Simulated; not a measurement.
# The series with 12 electrons, Ni¹⁶⁺ to Fm⁸⁸⁺

One table from this session's results is given with a row withheld; the runs are named, their logs left out.

Method: Dirac Kohn-Sham, BLYP, spin-unpolarised, spherical densities, point nucleus. Code: a radial shooting solver on a logarithmic mesh, Libxc functionals.

**The atom as given**

```
electrons     : 12
ions          : Ni¹⁶⁺, Kr²⁴⁺, Ru³²⁺, Te⁴⁰⁺, Nd⁴⁸⁺, Er⁵⁶⁺, Os⁶⁴⁺, Po⁷²⁺, U⁸⁰⁺, Fm⁸⁸⁺
configuration : [Ne] 3s2
```

The outer shells:

[Ne] 3s2
```
[Ne] core
3s [↑↓]
```

Set-up of the first run:

Input:

```text
Z 28
configuration [Ne] 3s2 3p0 4s0 3d0
relativity Dirac
functional b88,lyp
spin unpolarised
j_filling energy
nucleus point
c 137.035999084
```

Steps of the session up to this table: Ni¹⁶⁺; Kr²⁴⁺; Ru³²⁺; Te⁴⁰⁺; Nd⁴⁸⁺; Er⁵⁶⁺; Os⁶⁴⁺; Po⁷²⁺; U⁸⁰⁺; Fm⁸⁸⁺.

One table of the session follows, with a row left open; its other results are not shown here.

```
  ion  E (hartree)  ε(3p1/2, empty) (eV)  ε(3p3/2, empty) (eV)  ε(3d3/2, empty) (eV)  ε(3d5/2, empty) (eV)
Ni¹⁶⁺  -1393.88169               -516.45               -512.59               -457.38               -456.65
Kr²⁴⁺  -2413.86443               -1077.1               -1063.9               -984.39               -981.52
Ru³²⁺  -3728.91665               -1846.5               -1812.7               -1708.7               -1700.8
Te⁴⁰⁺  -5353.50946               -2834.4               -2761.1               -2632.5               -2614.7
Nd⁴⁸⁺            ?                     ?                     ?                     ?                     ?
Er⁵⁶⁺   -9615.1293               -5525.1               -5271.0               -5091.3               -5029.5
Os⁶⁴⁺  -12312.3715               -7270.3               -6841.1               -6634.8               -6532.5
Po⁷²⁺  -15445.7401               -9323.4               -8628.5               -8395.0               -8234.1
 U⁸⁰⁺  -19081.3144              -11730.6              -10639.6              -10378.1              -10136.0
Fm⁸⁸⁺  -23316.2734              -14558.8              -12881.6              -12591.5              -12239.8
```

**Question.** Estimate the row for Nd⁴⁸⁺.

**Answer.** E (hartree): -7306.9997; ε(3p1/2, empty) (eV): -4054.6; ε(3p3/2, empty) (eV): -3912.6; ε(3d3/2, empty) (eV): -3758.7; ε(3d5/2, empty) (eV): -3724.0. In the column «E (hartree)» it lies between Er⁵⁶⁺ (-9615.1293) and Te⁴⁰⁺ (-5353.50946).

Between Ni¹⁶⁺ and Fm⁸⁸⁺, 4s1/2 binds 27.8 times more strongly and its mean radius falls by a factor 5.20. The order of these tabulated levels, which need not hold every outer shell, does not change along the series. The configuration is held, so it need not be the ground state of every ion.

Time and hardware: 10 timed runs behind this took 0.06 to 0.07 s of wall time each (median 0.06 s), on one thread (processor not recorded).
